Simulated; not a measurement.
# GeClO (doublet): PBE, r2SCAN, PBE0, B3LYP, r2SCAN0 over vertical spin and charge gaps and displaced geometries, cc-pVDZ

Aim: run GeClO (doublet) with these functionals over vertical spin and charge gaps and displaced geometries, and hold them against the top wave-function level at the same points.

Program: an electronic-structure code, Gaussian basis. Level of theory: cc-pVDZ, all electrons in the functionals. These are calculated values, not measurements.

To be run: PBE, r2SCAN, PBE0, B3LYP, r2SCAN0, at charge 0, doublet; charge 0, quartet; charge 1, singlet; charge 1, triplet; displaced geometry v1; displaced geometry v2 (not every functional at every point).

19 further runs of the same task are left out: 3 for a known fault of the program, 8 that didn't finish, 8 set aside as unsound or not needed. Runs told in other sessions of the task aren't counted.

## (1) What is computed

The geometry is a PBE0/def2-TZVP stationary point (not a proven minimum). No spin-orbit coupling is included. The filled d shell of Ge may be among the frozen orbitals whatever the setting's name suggests.

3 atoms, charge 0, spin multiplicity 2.

Atoms are counted from 1 here; the program's logs count them from 0.

Bond lengths: Cl1–Ge3 2.166 Å, O2–Ge3 1.660 Å. Angles: Cl1–Ge3–O2 119.3°.

No dispersion term is added. B3LYP takes the VWN-RPA correlation.

The geometry shown and the zero of energy belong to the point charge 0, doublet. The yardstick, UCCSD(T), and other wave-function levels (R restricted, U unrestricted, valence and pair active spaces) come from earlier runs.

## (2) PBE, charge 0, doublet

in.yaml

```yaml
crystal:
  periodic: [false, false, false]
  atoms:
    - {symbol: Cl, position_ang: [0.000000, 0.243476, 1.644766]}
    - {symbol: O, position_ang: [0.000000, 0.878551, -1.605214]}
    - {symbol: Ge, position_ang: [0.000000, -0.312338, -0.449193]}
basis:
  gaussian: {orbitals: cc-pVDZ}
magnetization: {spin_polarized: true, initial_magnetization: 1}
hamiltonian: {xc: {name: PBE}}
output: {orbitals: {seedname: orbitals}}
```

Command:

```sh
dft run in.yaml --threads 1 --pin off --events-out ev --progress --plain --max-ram 2393MiB
```

Output, cut to the lines that bear on the results:

```text
Functional definition: PBE
  name "PBE"
  cite "Perdew, Burke & Ernzerhof, Phys. Rev. Lett. 77, 3865 (1996) doi:10.1103/PhysRevLett.77.3865"
  parent pbe
[...]
654 factors; integrals over basis functions are off by at most 6.0e-4 eV
[...]
mean field -71071.43341824 eV, -2611.8270041726 hartree, gradient 7.2e-5 eV, S^2 0.752881; 4 other end points of the search recorded, 0 dependent functions left out
reference -71071.43344306 eV, -2611.8270050846 hartree; 29, 28 occupied and 30, 31 virtual orbitals, 654 factors
Total energy: -71071.43344306 eV, -2611.8270050846 hartree
```

Run time: 6.5 s. Hardware: 1 thread of Arm Neoverse V1, shared host.

From the report: ⟨S²⟩ of the determinant 0.753 (pure doublet: 0.75).

## (3) PBE, charge 0, quartet

in.yaml: that of step 2 with these lines changed.

```diff
@@ -8,3 +8,3 @@
   gaussian: {orbitals: cc-pVDZ}
-magnetization: {spin_polarized: true, initial_magnetization: 1}
+magnetization: {spin_polarized: true, initial_magnetization: 3}
 hamiltonian: {xc: {name: PBE}}
```

Same command.

Output, cut to the lines that bear on the results:

```text
Functional definition: PBE
  name "PBE"
  cite "Perdew, Burke & Ernzerhof, Phys. Rev. Lett. 77, 3865 (1996) doi:10.1103/PhysRevLett.77.3865"
  parent pbe
[...]
654 factors; integrals over basis functions are off by at most 6.0e-4 eV
[...]
mean field -71067.37285380 eV, -2611.6777811815 hartree, gradient 2.6e-6 eV, S^2 3.753144; 6 other end points of the search recorded, 0 dependent functions left out
reference -71067.37288304 eV, -2611.6777822562 hartree; 30, 27 occupied and 29, 32 virtual orbitals, 654 factors
Total energy: -71067.37288304 eV, -2611.6777822562 hartree
```

It took 10 s on 1 thread of Arm Neoverse V1, shared host.

From the report: ⟨S²⟩ of the determinant 3.753 (pure quartet: 3.75).

From charge 0, doublet: +391.8 kJ/mol.

## (4) PBE, charge 1, singlet

in.yaml: that of step 3 with these lines changed.

```diff
@@ -8,3 +8,4 @@
   gaussian: {orbitals: cc-pVDZ}
-magnetization: {spin_polarized: true, initial_magnetization: 3}
+total_charge: 1
+magnetization: {spin_polarized: true, initial_magnetization: 0}
 hamiltonian: {xc: {name: PBE}}
```

Launched as before.

Output, cut to the lines that bear on the results:

```text
Functional definition: PBE
  name "PBE"
  cite "Perdew, Burke & Ernzerhof, Phys. Rev. Lett. 77, 3865 (1996) doi:10.1103/PhysRevLett.77.3865"
  parent pbe
[...]
651 factors; integrals over basis functions are off by at most 6.0e-4 eV
[...]
mean field -71061.23823198 eV, -2611.4523379882 hartree, gradient 6.4e-6 eV, S^2 0.171846; 11 other end points of the search recorded, 0 dependent functions left out
reference -71061.23825739 eV, -2611.4523389220 hartree; 28, 28 occupied and 31, 31 virtual orbitals, 651 factors
Total energy: -71061.23825739 eV, -2611.4523389220 hartree
```

Wall time 14 s (1 thread of Arm Neoverse V1, shared host).

From the report: ⟨S²⟩ of the determinant 0.172 (pure singlet: 0.00).

From charge 0, doublet: +983.7 kJ/mol.

## (5) PBE, charge 1, triplet

in.yaml: that of step 4 with these lines changed.

```diff
@@ -9,3 +9,3 @@
 total_charge: 1
-magnetization: {spin_polarized: true, initial_magnetization: 0}
+magnetization: {spin_polarized: true, initial_magnetization: 2}
 hamiltonian: {xc: {name: PBE}}
```

Same command.

Output, cut to the lines that bear on the results:

```text
Functional definition: PBE
  name "PBE"
  cite "Perdew, Burke & Ernzerhof, Phys. Rev. Lett. 77, 3865 (1996) doi:10.1103/PhysRevLett.77.3865"
  parent pbe
[...]
651 factors; integrals over basis functions are off by at most 6.0e-4 eV
[...]
mean field -71060.59672290 eV, -2611.4287629641 hartree, gradient 2.9e-6 eV, S^2 2.005566; 6 other end points of the search recorded, 0 dependent functions left out
reference -71060.59674846 eV, -2611.4287639034 hartree; 29, 27 occupied and 30, 32 virtual orbitals, 651 factors
Total energy: -71060.59674846 eV, -2611.4287639034 hartree
```

It took 8 s on 1 thread of Arm Neoverse V1, shared host.

From the report: ⟨S²⟩ of the determinant 2.006 (pure triplet: 2.00).

From charge 0, doublet: +1045.6 kJ/mol.

## (6) PBE, displaced geometry v1

in.yaml

```yaml
crystal:
  periodic: [false, false, false]
  atoms:
    - {symbol: Cl, position_ang: [-0.027482, 0.220288, 1.677677]}
    - {symbol: O, position_ang: [-0.028315, 0.839221, -1.583456]}
    - {symbol: Ge, position_ang: [0.019649, -0.292358, -0.470049]}
basis:
  gaussian: {orbitals: cc-pVDZ}
magnetization: {spin_polarized: true, initial_magnetization: 1}
hamiltonian: {xc: {name: PBE}}
output: {orbitals: {seedname: orbitals}}
```

Launched as before.

Output, cut to the lines that bear on the results:

```text
Functional definition: PBE
  name "PBE"
  cite "Perdew, Burke & Ernzerhof, Phys. Rev. Lett. 77, 3865 (1996) doi:10.1103/PhysRevLett.77.3865"
  parent pbe
[...]
654 factors; integrals over basis functions are off by at most 6.3e-4 eV
[...]
mean field -71071.25529750 eV, -2611.8204583562 hartree, gradient 4.8e-5 eV, S^2 0.752376; 1 other end points of the search recorded, 0 dependent functions left out
reference -71071.25532275 eV, -2611.8204592839 hartree; 29, 28 occupied and 30, 31 virtual orbitals, 654 factors
Total energy: -71071.25532275 eV, -2611.8204592839 hartree
```

It took 3.2 s on 1 thread of Arm Neoverse V1, shared host.

From the report: ⟨S²⟩ of the determinant 0.752 (pure doublet: 0.75).

From charge 0, doublet: +17.2 kJ/mol.

## (7) PBE, displaced geometry v2

in.yaml

```yaml
crystal:
  periodic: [false, false, false]
  atoms:
    - {symbol: Cl, position_ang: [0.072919, 0.256474, 1.641273]}
    - {symbol: O, position_ang: [-0.091956, 0.899923, -1.597114]}
    - {symbol: Ge, position_ang: [-0.015335, -0.323390, -0.449273]}
basis:
  gaussian: {orbitals: cc-pVDZ}
magnetization: {spin_polarized: true, initial_magnetization: 1}
hamiltonian: {xc: {name: PBE}}
output: {orbitals: {seedname: orbitals}}
```

Launched as before.

Output, cut to the lines that bear on the results:

```text
Functional definition: PBE
  name "PBE"
  cite "Perdew, Burke & Ernzerhof, Phys. Rev. Lett. 77, 3865 (1996) doi:10.1103/PhysRevLett.77.3865"
  parent pbe
[...]
652 factors; integrals over basis functions are off by at most 6.0e-4 eV
[...]
mean field -71071.45171284 eV, -2611.8276764866 hartree, gradient 7.4e-5 eV, S^2 0.753151; 4 other end points of the search recorded, 0 dependent functions left out
reference -71071.45173759 eV, -2611.8276773963 hartree; 29, 28 occupied and 30, 31 virtual orbitals, 652 factors
Total energy: -71071.45173759 eV, -2611.8276773963 hartree
```

Wall time 6.5 s (1 thread of Arm Neoverse V1, shared host).

From the report: ⟨S²⟩ of the determinant 0.753 (pure doublet: 0.75).

From charge 0, doublet: -1.8 kJ/mol.

## (8) r2SCAN, charge 0, doublet

in.yaml

```yaml
crystal:
  periodic: [false, false, false]
  atoms:
    - {symbol: Cl, position_ang: [0.000000, 0.243476, 1.644766]}
    - {symbol: O, position_ang: [0.000000, 0.878551, -1.605214]}
    - {symbol: Ge, position_ang: [0.000000, -0.312338, -0.449193]}
basis:
  gaussian: {orbitals: cc-pVDZ}
magnetization: {spin_polarized: true, initial_magnetization: 1}
hamiltonian: {xc: {name: r2SCAN}}
output: {forces: true}
```

The command is unchanged.

Output:

```text
Functional definition: r2SCAN
  name "r2SCAN"
  cite "Furness, Kaplan, Ning, Perdew & Sun, J. Phys. Chem. Lett. 11, 8208 (2020) doi:10.1021/acs.jpclett.0c02405"
  cite "Furness, Kaplan, Ning, Perdew & Sun, J. Phys. Chem. Lett. 11, 9248 (2020) doi:10.1021/acs.jpclett.0c03077"
  parent r2scan
  parameter k0 = 0.174
  parameter k1 = 0.065
  parameter a1 = 4.9479
  exchange = r2scan_x(k0 = k0, k1 = k1, a1 = a1)
  correlation = r2scan_c
654 factors; integrals over basis functions are off by at most 6.0e-4 eV
mean field evaluation 1: about -71075.5455 eV, gradient 4.6e1 eV
mean field evaluation 2: about -70917.7429 eV, gradient 1.4e2 eV
mean field evaluation 4: about -71083.3379 eV, gradient 1.6e1 eV
mean field evaluation 8: about -71084.9100 eV, gradient 4.2e-1 eV
mean field evaluation 16: about -71084.9122 eV, gradient 1.9e-3 eV
mean field -71084.91221915 eV, -2612.3223409696 hartree, gradient 3.1e-5 eV, S^2 0.758512; 0 other end points of the search recorded, 0 dependent functions left out
the calculation of the forces begins
reference -71084.91222697 eV, -2612.3223412571 hartree; 29, 28 occupied and 30, 31 virtual orbitals, 654 factors
Total energy: -71084.91222697 eV, -2612.3223412571 hartree
Atom 0 at     0.000000     0.243476     1.644766 Å, force    -0.000000     0.092202     0.396245 eV/Å
Atom 1 at     0.000000     0.878551    -1.605214 Å, force    -0.000000     0.479697    -0.488468 eV/Å
Atom 2 at     0.000000    -0.312338    -0.449193 Å, force     0.000000    -0.571899     0.092224 eV/Å
Dipole moment:     0.000000    -0.419214     0.154422 e Å
```

It took 6.5 s on 1 thread of Arm Neoverse V1, shared host.

From the report: ⟨S²⟩ of the determinant 0.759 (pure doublet: 0.75).

## (9) r2SCAN, charge 0, quartet

in.yaml: that of step 8 with these lines changed.

```diff
@@ -8,3 +8,3 @@
   gaussian: {orbitals: cc-pVDZ}
-magnetization: {spin_polarized: true, initial_magnetization: 1}
+magnetization: {spin_polarized: true, initial_magnetization: 3}
 hamiltonian: {xc: {name: r2SCAN}}
```

Launched as before.

Output:

```text
Functional definition: r2SCAN
  name "r2SCAN"
  cite "Furness, Kaplan, Ning, Perdew & Sun, J. Phys. Chem. Lett. 11, 8208 (2020) doi:10.1021/acs.jpclett.0c02405"
  cite "Furness, Kaplan, Ning, Perdew & Sun, J. Phys. Chem. Lett. 11, 9248 (2020) doi:10.1021/acs.jpclett.0c03077"
  parent r2scan
  parameter k0 = 0.174
  parameter k1 = 0.065
  parameter a1 = 4.9479
  exchange = r2scan_x(k0 = k0, k1 = k1, a1 = a1)
  correlation = r2scan_c
654 factors; integrals over basis functions are off by at most 6.0e-4 eV
mean field evaluation 1: about -71068.0033 eV, gradient 4.8e1 eV
mean field evaluation 2: about -70872.8670 eV, gradient 1.4e2 eV
mean field evaluation 4: about -71080.1693 eV, gradient 1.4e1 eV
mean field evaluation 8: about -71081.1829 eV, gradient 4.8e-1 eV
mean field evaluation 16: about -71081.1875 eV, gradient 6.8e-4 eV
mean field evaluation 32: about -71081.1875 eV, gradient 2.3e-7 eV
mean field evaluation 64: about -71081.1036 eV, gradient 6.1e-1 eV
mean field -71081.18746663 eV, -2612.1854588392 hartree, gradient 2.1e-8 eV, S^2 3.757009; 5 other end points of the search recorded, 0 dependent functions left out
the calculation of the forces begins
reference -71081.18747543 eV, -2612.1854591627 hartree; 30, 27 occupied and 29, 32 virtual orbitals, 654 factors
Total energy: -71081.18747543 eV, -2612.1854591627 hartree
Atom 0 at     0.000000     0.243476     1.644766 Å, force    -0.000000     0.149141     0.374623 eV/Å
Atom 1 at     0.000000     0.878551    -1.605214 Å, force    -0.000000     4.791207    -4.563534 eV/Å
Atom 2 at     0.000000    -0.312338    -0.449193 Å, force     0.000000    -4.940348     4.188911 eV/Å
Dipole moment:     0.000000    -0.158820    -0.123646 e Å
```

Run time: 35 s. Hardware: 1 thread of Arm Neoverse V1, shared host.

From the report: ⟨S²⟩ of the determinant 3.757 (pure quartet: 3.75).

From charge 0, doublet: +359.4 kJ/mol.

## (10) r2SCAN, charge 1, singlet

in.yaml: that of step 9 with these lines changed.

```diff
@@ -8,3 +8,4 @@
   gaussian: {orbitals: cc-pVDZ}
-magnetization: {spin_polarized: true, initial_magnetization: 3}
+total_charge: 1
+magnetization: {spin_polarized: true, initial_magnetization: 0}
 hamiltonian: {xc: {name: r2SCAN}}
```

Launched as before.

Output:

```text
Functional definition: r2SCAN
  name "r2SCAN"
  cite "Furness, Kaplan, Ning, Perdew & Sun, J. Phys. Chem. Lett. 11, 8208 (2020) doi:10.1021/acs.jpclett.0c02405"
  cite "Furness, Kaplan, Ning, Perdew & Sun, J. Phys. Chem. Lett. 11, 9248 (2020) doi:10.1021/acs.jpclett.0c03077"
  parent r2scan
  parameter k0 = 0.174
  parameter k1 = 0.065
  parameter a1 = 4.9479
  exchange = r2scan_x(k0 = k0, k1 = k1, a1 = a1)
  correlation = r2scan_c
651 factors; integrals over basis functions are off by at most 6.0e-4 eV
mean field evaluation 1: about -71051.7118 eV, gradient 6.9e1 eV
mean field evaluation 2: about -70823.2606 eV, gradient 1.5e2 eV
mean field evaluation 4: about -71066.6242 eV, gradient 3.3e1 eV
mean field evaluation 8: about -71074.3518 eV, gradient 1.1e0 eV
mean field evaluation 16: about -71074.3581 eV, gradient 2.6e-5 eV
mean field evaluation 32: about -71074.4700 eV, gradient 4.6e-2 eV
mean field evaluation 64: about -71074.4701 eV, gradient 1.3e-5 eV
mean field evaluation 96: about -71074.4701 eV, gradient 1.7e-5 eV
mean field -71074.47008973 eV, -2611.9385997913 hartree, gradient 1.7e-5 eV, S^2 0.483735; 10 other end points of the search recorded, 0 dependent functions left out
the calculation of the forces begins
reference -71074.47009785 eV, -2611.9386000897 hartree; 28, 28 occupied and 31, 31 virtual orbitals, 651 factors
Total energy: -71074.47009785 eV, -2611.9386000897 hartree
Atom 0 at     0.000000     0.243476     1.644766 Å, force    -0.000000    -0.778526    -1.280746 eV/Å
Atom 1 at     0.000000     0.878551    -1.605214 Å, force    -0.000000     0.333109    -1.094498 eV/Å
Atom 2 at     0.000000    -0.312338    -0.449193 Å, force     0.000000     0.445417     2.375245 eV/Å
Dipole moment:     0.000000    -0.458059     0.044559 e Å
```

It took 36 s on 1 thread of Arm Neoverse V1, shared host.

From the report: ⟨S²⟩ of the determinant 0.484 (pure singlet: 0.00).

From charge 0, doublet: +1007.5 kJ/mol.

## (11) r2SCAN, charge 1, triplet

in.yaml: that of step 10 with these lines changed.

```diff
@@ -9,3 +9,3 @@
 total_charge: 1
-magnetization: {spin_polarized: true, initial_magnetization: 0}
+magnetization: {spin_polarized: true, initial_magnetization: 2}
 hamiltonian: {xc: {name: r2SCAN}}
```

The command is unchanged.

Output:

```text
Functional definition: r2SCAN
  name "r2SCAN"
  cite "Furness, Kaplan, Ning, Perdew & Sun, J. Phys. Chem. Lett. 11, 8208 (2020) doi:10.1021/acs.jpclett.0c02405"
  cite "Furness, Kaplan, Ning, Perdew & Sun, J. Phys. Chem. Lett. 11, 9248 (2020) doi:10.1021/acs.jpclett.0c03077"
  parent r2scan
  parameter k0 = 0.174
  parameter k1 = 0.065
  parameter a1 = 4.9479
  exchange = r2scan_x(k0 = k0, k1 = k1, a1 = a1)
  correlation = r2scan_c
651 factors; integrals over basis functions are off by at most 6.0e-4 eV
mean field evaluation 1: about -71050.0887 eV, gradient 7.0e1 eV
mean field evaluation 2: about -70834.7706 eV, gradient 1.5e2 eV
mean field evaluation 4: about -71061.6341 eV, gradient 4.4e1 eV
mean field evaluation 8: about -71073.8861 eV, gradient 4.6e0 eV
mean field evaluation 16: about -71074.0195 eV, gradient 5.7e-4 eV
mean field evaluation 32: about -71073.4313 eV, gradient 2.8e0 eV
mean field evaluation 64: about -71073.4739 eV, gradient 9.1e0 eV
mean field -71074.01954519 eV, -2611.9220425849 hartree, gradient 4.1e-6 eV, S^2 2.010709; 5 other end points of the search recorded, 0 dependent functions left out
the calculation of the forces begins
reference -71074.01955316 eV, -2611.9220428777 hartree; 29, 27 occupied and 30, 32 virtual orbitals, 651 factors
Total energy: -71074.01955316 eV, -2611.9220428777 hartree
Atom 0 at     0.000000     0.243476     1.644766 Å, force    -0.000000     0.052386    -0.857649 eV/Å
Atom 1 at     0.000000     0.878551    -1.605214 Å, force     0.000000     3.160070    -2.575151 eV/Å
Atom 2 at     0.000000    -0.312338    -0.449193 Å, force     0.000000    -3.212457     3.432800 eV/Å
Dipole moment:     0.000000    -0.312486    -0.103782 e Å
```

Run time: 18 s. Hardware: 1 thread of Arm Neoverse V1, shared host.

From the report: ⟨S²⟩ of the determinant 2.011 (pure triplet: 2.00).

From charge 0, doublet: +1051.0 kJ/mol.

## (12) r2SCAN, displaced geometry v1

in.yaml

```yaml
crystal:
  periodic: [false, false, false]
  atoms:
    - {symbol: Cl, position_ang: [-0.027482, 0.220288, 1.677677]}
    - {symbol: O, position_ang: [-0.028315, 0.839221, -1.583456]}
    - {symbol: Ge, position_ang: [0.019649, -0.292358, -0.470049]}
basis:
  gaussian: {orbitals: cc-pVDZ}
magnetization: {spin_polarized: true, initial_magnetization: 1}
hamiltonian: {xc: {name: r2SCAN}}
output: {forces: true}
```

Launched as before.

Output:

```text
Functional definition: r2SCAN
  name "r2SCAN"
  cite "Furness, Kaplan, Ning, Perdew & Sun, J. Phys. Chem. Lett. 11, 8208 (2020) doi:10.1021/acs.jpclett.0c02405"
  cite "Furness, Kaplan, Ning, Perdew & Sun, J. Phys. Chem. Lett. 11, 9248 (2020) doi:10.1021/acs.jpclett.0c03077"
  parent r2scan
  parameter k0 = 0.174
  parameter k1 = 0.065
  parameter a1 = 4.9479
  exchange = r2scan_x(k0 = k0, k1 = k1, a1 = a1)
  correlation = r2scan_c
654 factors; integrals over basis functions are off by at most 6.3e-4 eV
mean field evaluation 1: about -71075.7942 eV, gradient 4.6e1 eV
mean field evaluation 2: about -70928.9534 eV, gradient 1.4e2 eV
mean field evaluation 4: about -71083.1854 eV, gradient 1.6e1 eV
mean field evaluation 8: about -71084.7647 eV, gradient 3.1e-1 eV
mean field evaluation 16: about -71084.7649 eV, gradient 1.7e-4 eV
mean field -71084.76493932 eV, -2612.3169285359 hartree, gradient 1.6e-5 eV, S^2 0.756681; 0 other end points of the search recorded, 0 dependent functions left out
the calculation of the forces begins
reference -71084.76494728 eV, -2612.3169288282 hartree; 29, 28 occupied and 30, 31 virtual orbitals, 654 factors
Total energy: -71084.76494728 eV, -2612.3169288282 hartree
Atom 0 at    -0.027482     0.220288     1.677677 Å, force     0.003027    -0.047972    -0.056544 eV/Å
Atom 1 at    -0.028315     0.839221    -1.583456 Å, force    -0.116436     2.761767    -2.782851 eV/Å
Atom 2 at     0.019649    -0.292358    -0.470049 Å, force     0.113409    -2.713794     2.839395 eV/Å
Dipole moment:     0.021139    -0.425249     0.093313 e Å
```

Run time: 6 s. Hardware: 1 thread of Arm Neoverse V1, shared host.

From the report: ⟨S²⟩ of the determinant 0.757 (pure doublet: 0.75).

From charge 0, doublet: +14.2 kJ/mol.

## (13) r2SCAN, displaced geometry v2

in.yaml

```yaml
crystal:
  periodic: [false, false, false]
  atoms:
    - {symbol: Cl, position_ang: [0.072919, 0.256474, 1.641273]}
    - {symbol: O, position_ang: [-0.091956, 0.899923, -1.597114]}
    - {symbol: Ge, position_ang: [-0.015335, -0.323390, -0.449273]}
basis:
  gaussian: {orbitals: cc-pVDZ}
magnetization: {spin_polarized: true, initial_magnetization: 1}
hamiltonian: {xc: {name: r2SCAN}}
output: {forces: true}
```

Same command.

Output:

```text
Functional definition: r2SCAN
  name "r2SCAN"
  cite "Furness, Kaplan, Ning, Perdew & Sun, J. Phys. Chem. Lett. 11, 8208 (2020) doi:10.1021/acs.jpclett.0c02405"
  cite "Furness, Kaplan, Ning, Perdew & Sun, J. Phys. Chem. Lett. 11, 9248 (2020) doi:10.1021/acs.jpclett.0c03077"
  parent r2scan
  parameter k0 = 0.174
  parameter k1 = 0.065
  parameter a1 = 4.9479
  exchange = r2scan_x(k0 = k0, k1 = k1, a1 = a1)
  correlation = r2scan_c
652 factors; integrals over basis functions are off by at most 6.0e-4 eV
mean field evaluation 1: about -71075.3931 eV, gradient 4.6e1 eV
mean field evaluation 2: about -70913.8483 eV, gradient 1.4e2 eV
mean field evaluation 4: about -71083.2141 eV, gradient 1.7e1 eV
mean field evaluation 8: about -71084.9171 eV, gradient 4.6e-1 eV
mean field evaluation 16: about -71084.9201 eV, gradient 2.0e-3 eV
mean field -71084.92011314 eV, -2612.3226310685 hartree, gradient 3.9e-5 eV, S^2 0.759417; 0 other end points of the search recorded, 0 dependent functions left out
the calculation of the forces begins
reference -71084.92012094 eV, -2612.3226313551 hartree; 29, 28 occupied and 30, 31 virtual orbitals, 652 factors
Total energy: -71084.92012094 eV, -2612.3226313551 hartree
Atom 0 at     0.072919     0.256474     1.641273 Å, force     0.013794     0.062564     0.315903 eV/Å
Atom 1 at    -0.091956     0.899923    -1.597114 Å, force    -0.004061     0.032510    -0.073330 eV/Å
Atom 2 at    -0.015335    -0.323390    -0.449273 Å, force    -0.009733    -0.095074    -0.242573 eV/Å
Dipole moment:     0.014510    -0.424374     0.142916 e Å
```

Run time: 6.5 s. Hardware: 1 thread of Arm Neoverse V1, shared host.

From the report: ⟨S²⟩ of the determinant 0.759 (pure doublet: 0.75).

From charge 0, doublet: -0.8 kJ/mol.

[end of part 1 of 3]
